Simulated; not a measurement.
# C₆H₁₆B₂Br₂: a spread of methods and bases

Aim: run C₆H₁₆B₂Br₂ under a spread of inputs, and see what each costs and gives.

Computed with an electronic-structure code, Gaussian basis. Level: the settings change from run to run.

**1. The molecule**

The geometry comes from an earlier relaxation with PBE0-D4 in a triple-zeta def2 set; it is a stationary point, not always the lowest conformer.

26 atoms, charge 0, spin multiplicity 1.

Atoms are counted from 1 here; the program's logs count them from 0.

Bond lengths: C1–C2 1.521 Å, C1–H11 1.093 Å, C1–H12 1.092 Å, C1–H13 1.093 Å, C2–B3 1.574 Å, C2–H14 1.099 Å, C2–H15 1.099 Å, B3–C4 1.570 Å, B3–Br5 2.167 Å, B3–Br10 2.179 Å, C4–H16 1.095 Å, C4–H17 1.095 Å, C4–H18 1.091 Å, Br5–B6 2.182 Å, B6–C7 1.569 Å, B6–C8 1.574 Å, B6–Br10 2.162 Å, C7–H19 1.091 Å and more. Angles: C2–C1–H11 111.3°, C2–C1–H12 111.4°, C2–C1–H13 111.3°, H11–C1–H12 107.6°, H11–C1–H13 107.5°, H12–C1–H13 107.6°, C1–C2–B3 119.6°, C1–C2–H14 109.7°, C1–C2–H15 109.7°, B3–C2–H14 105.9°, B3–C2–H15 106.1°, H14–C2–H15 104.9°, C2–B3–C4 122.2°, C2–B3–Br5 110.1°, C2–B3–Br10 109.8°, C4–B3–Br5 108.5°, C4–B3–Br10 108.2°, Br5–B3–Br10 94.6° and more.

**2. revPBE/STO-3G**

This run has atoms shaken by 0.15 Å, D4 dispersion, high accuracy, the search for lower states set to off.

Input file in.yaml:

```yaml
crystal:
  periodic: [false, false, false]
  atoms:
    - {symbol: C, position_ang: [-1.049938, -0.340689, -2.599408]}
    - {symbol: C, position_ang: [-2.075875, -0.009924, -1.745147]}
    - {symbol: B, position_ang: [-1.897497, 0.344314, -0.218727]}
    - {symbol: C, position_ang: [-3.003164, 0.601665, 1.072290]}
    - {symbol: Br, position_ang: [-0.512414, -1.191340, 0.684690]}
    - {symbol: B, position_ang: [1.011333, 0.289973, 0.744256]}
    - {symbol: C, position_ang: [1.078259, 0.845670, 2.263962]}
    - {symbol: C, position_ang: [2.446819, -0.146907, 0.081613]}
    - {symbol: C, position_ang: [3.113438, -1.066691, 0.658991]}
    - {symbol: Br, position_ang: [-0.423919, 1.892881, -0.130985]}
    - {symbol: H, position_ang: [-0.229186, -1.208814, -2.404870]}
    - {symbol: H, position_ang: [-1.340537, -0.462343, -3.820915]}
    - {symbol: H, position_ang: [-0.336954, 0.571274, -2.881463]}
    - {symbol: H, position_ang: [-2.811592, -1.032403, -1.771355]}
    - {symbol: H, position_ang: [-2.598228, 0.594903, -1.723365]}
    - {symbol: H, position_ang: [-3.568634, -0.421844, 1.022032]}
    - {symbol: H, position_ang: [-3.406752, 1.343591, 0.677200]}
    - {symbol: H, position_ang: [-2.650303, 0.725942, 1.878211]}
    - {symbol: H, position_ang: [0.018208, 0.884699, 2.990305]}
    - {symbol: H, position_ang: [1.800363, 1.513610, 2.747974]}
    - {symbol: H, position_ang: [1.507837, -0.509924, 2.885253]}
    - {symbol: H, position_ang: [1.714637, -0.097838, -0.941577]}
    - {symbol: H, position_ang: [3.143509, 0.704558, -0.177677]}
    - {symbol: H, position_ang: [2.692193, -2.024920, 0.287074]}
    - {symbol: H, position_ang: [3.958132, -1.454200, -0.575938]}
    - {symbol: H, position_ang: [3.364214, -1.286468, 1.536226]}
basis:
  gaussian: {orbitals: STO-3G}
hamiltonian: {xc: {name: revPBE}, dispersion: d4}
accuracy: high
scf: {lower_state_search: off}
```

Launch:

```console
$ dft run in.yaml --threads 11 --pin off --events-out ev --progress --plain --max-ram 174080MiB --backend cpu
```

The program printed:

```text
Functional definition: revPBE
  name "revPBE"
  cite "Zhang & Yang, Phys. Rev. Lett. 80, 890 (1998) doi:10.1103/PhysRevLett.80.890"
  cite "Perdew, Burke & Ernzerhof, Phys. Rev. Lett. 77, 3865 (1996) doi:10.1103/PhysRevLett.77.3865"
  parameter kappa = 1.245
  parameter beta = 0.06672455060314922
  exchange = pbe_x(kappa = kappa, mu = beta*pi^2/3)
  correlation = pbe_c(beta = beta)
these checks for a lower state are left out or cut short: stability, starts, cluster_reference, orbital_swaps, neighbouring_geometries, increment
1953 factors; integrals over basis functions are off by at most 3.3e-8 eV
mean field evaluation 1: about -146272.4291 eV, gradient 1.9e1 eV
mean field evaluation 2: about -146271.0038 eV, gradient 2.8e1 eV
mean field evaluation 4: about -146273.6153 eV, gradient 1.3e0 eV
mean field evaluation 8: about -146273.2775 eV, gradient 6.3e-2 eV
mean field evaluation 16: about -146273.2775 eV, gradient 8.9e-6 eV
mean field -146273.27751007 eV, -5375.4438009067 hartree, gradient 4.0e-8 eV, S^2 0.000000; 0 other end points of the search recorded, 0 dependent functions left out
reference -146273.27751490 eV, -5375.4438010840 hartree; 66, 66 occupied and 26, 26 virtual orbitals, 1953 factors
Total energy: -146275.76962285 eV, -5375.5353843620 hartree
Checks for a lower state left out: stability, starts, cluster_reference, orbital_swaps, neighbouring_geometries, increment
```

It took 1.2 s on 11 threads of AMD EPYC 7R13, shared host.

**3. wPBEh/pcseg-2**

Set apart from the defaults: the search for lower states set to light.

Input file in.yaml:

```yaml
crystal:
  periodic: [false, false, false]
  atoms:
    - {symbol: C, position_ang: [-1.003564, -0.353350, -2.667070]}
    - {symbol: C, position_ang: [-2.114805, -0.030010, -1.680874]}
    - {symbol: B, position_ang: [-1.756749, 0.281600, -0.180466]}
    - {symbol: C, position_ang: [-2.855504, 0.625816, 0.886746]}
    - {symbol: Br, position_ang: [-0.483408, -1.277420, 0.622285]}
    - {symbol: B, position_ang: [0.997844, 0.307967, 0.853416]}
    - {symbol: C, position_ang: [1.131783, 0.637905, 2.381430]}
    - {symbol: C, position_ang: [2.219301, -0.008883, -0.088000]}
    - {symbol: C, position_ang: [3.061895, -1.186549, 0.393794]}
    - {symbol: Br, position_ang: [-0.219463, 1.822823, -0.093587]}
    - {symbol: H, position_ang: [-0.441782, -1.236961, -2.355225]}
    - {symbol: H, position_ang: [-1.401236, -0.549769, -3.665337]}
    - {symbol: H, position_ang: [-0.294793, 0.473864, -2.750541]}
    - {symbol: H, position_ang: [-2.836803, -0.858468, -1.652646]}
    - {symbol: H, position_ang: [-2.690727, 0.833758, -2.041896]}
    - {symbol: H, position_ang: [-3.566366, -0.203546, 0.968974]}
    - {symbol: H, position_ang: [-3.420530, 1.509076, 0.570080]}
    - {symbol: H, position_ang: [-2.457740, 0.823482, 1.883337]}
    - {symbol: H, position_ang: [0.179933, 0.844594, 2.872913]}
    - {symbol: H, position_ang: [1.775917, 1.513922, 2.516077]}
    - {symbol: H, position_ang: [1.603925, -0.198065, 2.907861]}
    - {symbol: H, position_ang: [1.889988, -0.180594, -1.116560]}
    - {symbol: H, position_ang: [2.840176, 0.897270, -0.119526]}
    - {symbol: H, position_ang: [2.471163, -2.106235, 0.434023]}
    - {symbol: H, position_ang: [3.906898, -1.371386, -0.273464]}
    - {symbol: H, position_ang: [3.464636, -1.010853, 1.394240]}
basis:
  gaussian: {orbitals: pcseg-2}
hamiltonian: {xc: {name: wPBEh}}
scf: {lower_state_search: light}
output: {forces: true}
```

Launch:

```console
$ dft run in.yaml --threads 11 --pin off --events-out ev --progress --plain --max-ram 174080MiB --backend cuda --devices 0, --max-vram 75GiB
```

The program printed, cut to the lines that bear on the results:

```text
Functional definition: wPBEh
  name "wPBEh"
  cite "Heyd, Scuseria & Ernzerhof, J. Chem. Phys. 118, 8207 (2003) doi:10.1063/1.1564060"
  cite "Krukau, Vydrov, Izmaylov & Scuseria, J. Chem. Phys. 125, 224106 (2006) doi:10.1063/1.2404663"
  cite "Heyd & Scuseria, J. Chem. Phys. 120, 7274 (2004) doi:10.1063/1.1668634"
  cite "Ernzerhof & Perdew, J. Chem. Phys. 109, 3313 (1998) doi:10.1063/1.476928"
  cite "Perdew, Burke & Ernzerhof, Phys. Rev. Lett. 77, 3865 (1996) doi:10.1103/PhysRevLett.77.3865"
  parent pbe
[...]
2952 factors; their error is unknown
187 factors; integrals over basis functions are off by at most 2.7e-7 eV
[...]
mean field -147909.93057284 eV, -5435.5896916001 hartree, gradient 4.4e-5 eV, S^2 0.000000; 0 other end points of the search recorded, 0 dependent functions left out
[...]
Atom 16 at    -3.420530     1.509076     0.570080 Å, force     0.013150    -0.028658     0.014145 eV/Å
Atom 17 at    -2.457740     0.823482     1.883337 Å, force    -0.026219    -0.004991    -0.030788 eV/Å
Atom 18 at     0.179933     0.844594     2.872913 Å, force     0.038979    -0.005048    -0.005979 eV/Å
Atom 19 at     1.775917     1.513922     2.516077 Å, force    -0.020493    -0.027809     0.001406 eV/Å
Atom 20 at     1.603925    -0.198065     2.907861 Å, force    -0.013978     0.030631    -0.010227 eV/Å
Atom 21 at     1.889988    -0.180594    -1.116560 Å, force     0.022758     0.007049     0.033262 eV/Å
Atom 22 at     2.840176     0.897270    -0.119526 Å, force    -0.016358    -0.029625    -0.001394 eV/Å
Atom 23 at     2.471163    -2.106235     0.434023 Å, force     0.028571     0.030704    -0.002474 eV/Å
Atom 24 at     3.906898    -1.371386    -0.273464 Å, force    -0.026795     0.002162     0.026402 eV/Å
Atom 25 at     3.464636    -1.010853     1.394240 Å, force    -0.009199    -0.011058    -0.038501 eV/Å
Dipole moment:    -0.000243     0.011429    -0.007362 e Å
```

Wall time 3.6 s (1 × H100 with 11 threads of AMD EPYC 7R13, shared host).

Largest force 0.146 eV/Å, dipole 0.07 D.

**4. B3LYP5/cc-pVDZ**

in.yaml: that of step 3 with these lines changed.

```diff
@@ -30,5 +30,4 @@
 basis:
-  gaussian: {orbitals: pcseg-2}
-hamiltonian: {xc: {name: wPBEh}}
-scf: {lower_state_search: light}
+  gaussian: {orbitals: cc-pVDZ}
+hamiltonian: {xc: {name: B3LYP5}}
 output: {forces: true}
```

Launch:

```console
$ dft run in.yaml --threads 11 --pin off --events-out ev --progress --plain --max-ram 174080MiB --backend cpu
```

The program printed, cut to the lines that bear on the results:

```text
Functional definition: B3LYP5
  name "B3LYP5"
  cite "Stephens, Devlin, Chabalowski & Frisch, J. Phys. Chem. 98, 11623 (1994) doi:10.1021/j100096a001"
  cite "Becke, Phys. Rev. A 38, 3098 (1988) doi:10.1103/PhysRevA.38.3098"
  cite "Lee, Yang & Parr, Phys. Rev. B 37, 785 (1988) doi:10.1103/PhysRevB.37.785"
  cite "Vosko, Wilk & Nusair, Can. J. Phys. 58, 1200 (1980) doi:10.1139/p80-159"
[...]
2366 factors; integrals over basis functions are off by at most 1.1e-3 eV
[...]
mean field -147917.84364703 eV, -5435.8804917127 hartree, gradient 5.2e-5 eV, S^2 0.000000; 0 other end points of the search recorded, 0 dependent functions left out
[...]
reference -147917.84396770 eV, -5435.8805034971 hartree; 66, 66 occupied and 180, 180 virtual orbitals, 2366 factors
Total energy: -147917.84396770 eV, -5435.8805034971 hartree
[...]
Atom 16 at    -3.420530     1.509076     0.570080 Å, force    -0.190516     0.274929    -0.090981 eV/Å
Atom 17 at    -2.457740     0.823482     1.883337 Å, force     0.091500     0.064104     0.310505 eV/Å
Atom 18 at     0.179933     0.844594     2.872913 Å, force    -0.271316     0.068899     0.172502 eV/Å
Atom 19 at     1.775917     1.513922     2.516077 Å, force     0.205394     0.272843     0.057257 eV/Å
Atom 20 at     1.603925    -0.198065     2.907861 Å, force     0.148035    -0.244909     0.180633 eV/Å
Atom 21 at     1.889988    -0.180594    -1.116560 Å, force    -0.069671    -0.045799    -0.293216 eV/Å
Atom 22 at     2.840176     0.897270    -0.119526 Å, force     0.195003     0.264812    -0.016761 eV/Å
Atom 23 at     2.471163    -2.106235     0.434023 Å, force    -0.156627    -0.294258     0.017479 eV/Å
Atom 24 at     3.906898    -1.371386    -0.273464 Å, force     0.275975    -0.077912    -0.192056 eV/Å
Atom 25 at     3.464636    -1.010853     1.394240 Å, force     0.146381     0.033151     0.312412 eV/Å
Dipole moment:    -0.010924     0.017810     0.017050 e Å
```

It took 4 s on 11 threads of AMD EPYC 7R13, shared host.

Largest force 0.589 eV/Å, dipole 0.13 D.

**5. PBE-QIDH/ANO-RCC-VTZP**

Options: charge +1, multiplicity 2, atoms shaken by 0.03 Å, the search for lower states set to off.

Input file in.yaml:

```yaml
crystal:
  periodic: [false, false, false]
  atoms:
    - {symbol: C, position_ang: [-0.966970, -0.357499, -2.673733]}
    - {symbol: C, position_ang: [-2.137672, -0.065776, -1.654880]}
    - {symbol: B, position_ang: [-1.764162, 0.277390, -0.218419]}
    - {symbol: C, position_ang: [-2.849031, 0.651398, 0.908665]}
    - {symbol: Br, position_ang: [-0.488968, -1.305458, 0.650678]}
    - {symbol: B, position_ang: [0.949323, 0.309624, 0.840341]}
    - {symbol: C, position_ang: [1.147407, 0.671238, 2.384086]}
    - {symbol: C, position_ang: [2.250031, -0.047069, -0.071763]}
    - {symbol: C, position_ang: [3.064898, -1.154232, 0.443473]}
    - {symbol: Br, position_ang: [-0.210670, 1.830183, -0.110594]}
    - {symbol: H, position_ang: [-0.466799, -1.242118, -2.340101]}
    - {symbol: H, position_ang: [-1.364260, -0.554856, -3.665782]}
    - {symbol: H, position_ang: [-0.280035, 0.475157, -2.788838]}
    - {symbol: H, position_ang: [-2.813927, -0.850281, -1.665267]}
    - {symbol: H, position_ang: [-2.679980, 0.804712, -2.048656]}
    - {symbol: H, position_ang: [-3.596342, -0.262389, 0.961504]}
    - {symbol: H, position_ang: [-3.404394, 1.530194, 0.511664]}
    - {symbol: H, position_ang: [-2.417271, 0.803783, 1.905144]}
    - {symbol: H, position_ang: [0.187138, 0.857630, 2.833680]}
    - {symbol: H, position_ang: [1.733153, 1.509375, 2.496810]}
    - {symbol: H, position_ang: [1.609825, -0.130724, 2.946157]}
    - {symbol: H, position_ang: [1.921545, -0.151554, -1.082723]}
    - {symbol: H, position_ang: [2.855647, 0.874493, -0.161933]}
    - {symbol: H, position_ang: [2.484051, -2.110121, 0.497429]}
    - {symbol: H, position_ang: [3.931098, -1.397357, -0.273351]}
    - {symbol: H, position_ang: [3.431469, -0.973330, 1.362002]}
basis:
  gaussian: {orbitals: ANO-RCC-VTZP}
total_charge: 1
magnetization: {spin_polarized: true, initial_magnetization: 1}
hamiltonian: {xc: {name: PBE-QIDH}}
scf: {lower_state_search: off}
```

Launch:

```console
$ dft run in.yaml --threads 11 --pin off --events-out ev --progress --plain --max-ram 174080MiB --backend cuda --devices 0, --max-vram 75GiB
```

The program printed, cut to the lines that bear on the results:

```text
Functional definition: PBE-QIDH
  name "PBE-QIDH"
  cite "Brémond, Sancho-García, Pérez-Jiménez & Adamo, J. Chem. Phys. 141, 031101 (2014) doi:10.1063/1.4890314"
  cite "Perdew, Burke & Ernzerhof, Phys. Rev. Lett. 77, 3865 (1996) doi:10.1103/PhysRevLett.77.3865"
[...]
3237 factors; integrals over basis functions are off by at most 1.1e-3 eV
[...]
mean field -149609.78745930 eV, -5498.0582799732 hartree, gradient 2.3e-6 eV, S^2 0.761233; 0 other end points of the search recorded, 0 dependent functions left out
26 core orbitals not correlated: weight in the atoms' cores, before any rotation towards them, 1.000 or more for the frozen orbitals, at most 0.000 for the correlated occupied ones
reference -149609.78748043 eV, -5498.0582807498 hartree; 40, 39 occupied and 484, 485 virtual orbitals, 3237 factors
second order -53.99102523 eV of doubles, -0.00000000 eV of singles
Total energy: -149627.78448884 eV, -5498.7196586100 hartree
Relativity: scalar
Checks for a lower state left out: stability, starts, cluster_reference, orbital_swaps, neighbouring_geometries, increment
```

Wall time 15 s (1 × H100 with 11 threads of AMD EPYC 7R13, shared host); peak host memory 5 GiB.

⟨S²⟩ 0.761.

**6. r2SCAN0/def2-TZVP**

This run has unrestricted orbitals.

Input file in.yaml:

```yaml
crystal:
  periodic: [false, false, false]
  atoms:
    - {symbol: C, position_ang: [-1.003564, -0.353350, -2.667070]}
    - {symbol: C, position_ang: [-2.114805, -0.030010, -1.680874]}
    - {symbol: B, position_ang: [-1.756749, 0.281600, -0.180466]}
    - {symbol: C, position_ang: [-2.855504, 0.625816, 0.886746]}
    - {symbol: Br, position_ang: [-0.483408, -1.277420, 0.622285]}
    - {symbol: B, position_ang: [0.997844, 0.307967, 0.853416]}
    - {symbol: C, position_ang: [1.131783, 0.637905, 2.381430]}
    - {symbol: C, position_ang: [2.219301, -0.008883, -0.088000]}
    - {symbol: C, position_ang: [3.061895, -1.186549, 0.393794]}
    - {symbol: Br, position_ang: [-0.219463, 1.822823, -0.093587]}
    - {symbol: H, position_ang: [-0.441782, -1.236961, -2.355225]}
    - {symbol: H, position_ang: [-1.401236, -0.549769, -3.665337]}
    - {symbol: H, position_ang: [-0.294793, 0.473864, -2.750541]}
    - {symbol: H, position_ang: [-2.836803, -0.858468, -1.652646]}
    - {symbol: H, position_ang: [-2.690727, 0.833758, -2.041896]}
    - {symbol: H, position_ang: [-3.566366, -0.203546, 0.968974]}
    - {symbol: H, position_ang: [-3.420530, 1.509076, 0.570080]}
    - {symbol: H, position_ang: [-2.457740, 0.823482, 1.883337]}
    - {symbol: H, position_ang: [0.179933, 0.844594, 2.872913]}
    - {symbol: H, position_ang: [1.775917, 1.513922, 2.516077]}
    - {symbol: H, position_ang: [1.603925, -0.198065, 2.907861]}
    - {symbol: H, position_ang: [1.889988, -0.180594, -1.116560]}
    - {symbol: H, position_ang: [2.840176, 0.897270, -0.119526]}
    - {symbol: H, position_ang: [2.471163, -2.106235, 0.434023]}
    - {symbol: H, position_ang: [3.906898, -1.371386, -0.273464]}
    - {symbol: H, position_ang: [3.464636, -1.010853, 1.394240]}
basis:
  gaussian: {orbitals: def2-TZVP}
magnetization: {spin_polarized: true, initial_magnetization: 0}
hamiltonian: {xc: {name: r2SCAN0}}
output: {forces: true}
```

Same command.

The program printed, cut to the lines that bear on the results:

```text
Functional definition: r2SCAN0
  name "r2SCAN0"
  cite "Bursch, Neugebauer, Ehlert & Grimme, J. Chem. Phys. 156, 134105 (2022) doi:10.1063/5.0086040"
  cite "Furness, Kaplan, Ning, Perdew & Sun, J. Phys. Chem. Lett. 11, 8208 (2020) doi:10.1021/acs.jpclett.0c02405"
  cite "Furness, Kaplan, Ning, Perdew & Sun, J. Phys. Chem. Lett. 11, 9248 (2020) doi:10.1021/acs.jpclett.0c03077"
  parent r2scan
[...]
2948 factors; their error is unknown
[...]
mean field -147927.87301183 eV, -5436.2490640710 hartree, gradient 2.2e-5 eV, S^2 0.000000; 0 other end points of the search recorded, 0 dependent functions left out
[...]
reference -147927.87302762 eV, -5436.2490646516 hartree; 66, 66 occupied and 374, 374 virtual orbitals, 2948 factors
Total energy: -147927.87302762 eV, -5436.2490646516 hartree
Atom 0 at    -1.003564    -0.353350    -2.667070 Å, force     0.082284    -0.025363    -0.080773 eV/Å
[...]
Atom 16 at    -3.420530     1.509076     0.570080 Å, force     0.078955    -0.115915     0.038080 eV/Å
Atom 17 at    -2.457740     0.823482     1.883337 Å, force    -0.053683    -0.027245    -0.136838 eV/Å
Atom 18 at     0.179933     0.844594     2.872913 Å, force     0.129184    -0.027862    -0.068282 eV/Å
Atom 19 at     1.775917     1.513922     2.516077 Å, force    -0.084162    -0.113096    -0.023521 eV/Å
Atom 20 at     1.603925    -0.198065     2.907861 Å, force    -0.065782     0.106598    -0.072953 eV/Å
Atom 21 at     1.889988    -0.180594    -1.116560 Å, force     0.041467     0.017067     0.130162 eV/Å
Atom 22 at     2.840176     0.897270    -0.119526 Å, force    -0.076972    -0.111752     0.008434 eV/Å
Atom 23 at     2.471163    -2.106235     0.434023 Å, force     0.078033     0.129873    -0.006853 eV/Å
Atom 24 at     3.906898    -1.371386    -0.273464 Å, force    -0.120096     0.030318     0.092658 eV/Å
Atom 25 at     3.464636    -1.010853     1.394240 Å, force    -0.056723    -0.016841    -0.139505 eV/Å
Dipole moment:    -0.003207     0.013049    -0.003701 e Å
```

Run time: 4.2 s. Hardware: 1 × H100 with 11 threads of AMD EPYC 7R13, shared host.

Largest force 0.172 eV/Å, dipole 0.07 D, ⟨S²⟩ 0.000.

**7. wB97M-V/aug-pcseg-2**

in.yaml: that of step 6 with these lines changed.

```diff
@@ -30,5 +30,4 @@
 basis:
-  gaussian: {orbitals: def2-TZVP}
-magnetization: {spin_polarized: true, initial_magnetization: 0}
-hamiltonian: {xc: {name: r2SCAN0}}
+  gaussian: {orbitals: aug-pcseg-2}
+hamiltonian: {xc: {name: wB97M-V}}
 output: {forces: true}
```

The command is unchanged.

The program printed, cut to the lines that bear on the results:

```text
Functional definition: wB97M-V
  name "wB97M-V"
  cite "Mardirossian & Head-Gordon, J. Chem. Phys. 144, 214110 (2016) doi:10.1063/1.4952647"
  cite "Becke, J. Chem. Phys. 107, 8554 (1997) doi:10.1063/1.475007"
  cite "Vydrov & Van Voorhis, J. Chem. Phys. 133, 244103 (2010) doi:10.1063/1.3521275"
  # Of w^i u^j: cxij and so on, Table III.
[...]
  gx(w, u) = 1 - cx + cx01*u + cx10*w
  gss(w, u) = css00 + css04*u^4 + css10*w + css20*w^2 + css43*w^4*u^3
  gos(w, u) = cos00 + cos10*w + (cos20 + cos21*u)*w^2 + (cos60 + cos61*u)*w^6
[...]
      + integral(e_c_pw_mod_opposite_spin*gos(b97_w_opposite, b97_u_opposite)) + vv10(b, c)
3472 factors; their error is unknown
1398 factors; integrals over basis functions are off by at most 2.0e-5 eV
[...]
Atom 16 at    -3.420530     1.509076     0.570080 Å, force     0.053096    -0.071524     0.020174 eV/Å
Atom 17 at    -2.457740     0.823482     1.883337 Å, force    -0.012446    -0.017866    -0.080907 eV/Å
Atom 18 at     0.179933     0.844594     2.872913 Å, force     0.061121    -0.018617    -0.052711 eV/Å
Atom 19 at     1.775917     1.513922     2.516077 Å, force    -0.051541    -0.070234    -0.019940 eV/Å
Atom 20 at     1.603925    -0.198065     2.907861 Å, force    -0.038673     0.061278    -0.048825 eV/Å
Atom 21 at     1.889988    -0.180594    -1.116560 Å, force     0.003490     0.010373     0.074457 eV/Å
Atom 22 at     2.840176     0.897270    -0.119526 Å, force    -0.054666    -0.071389     0.006763 eV/Å
Atom 23 at     2.471163    -2.106235     0.434023 Å, force     0.048708     0.078864    -0.001854 eV/Å
Atom 24 at     3.906898    -1.371386    -0.273464 Å, force    -0.083978     0.015866     0.070845 eV/Å
Atom 25 at     3.464636    -1.010853     1.394240 Å, force    -0.036845    -0.010928    -0.085323 eV/Å
Dipole moment:    -0.001474     0.012083    -0.006322 e Å
```

It took 11 s on 1 × H100 with 11 threads of AMD EPYC 7R13, shared host; peak host memory 2 GiB.

Largest force 0.251 eV/Å, dipole 0.07 D.

(Continued in part 2 of 2.)
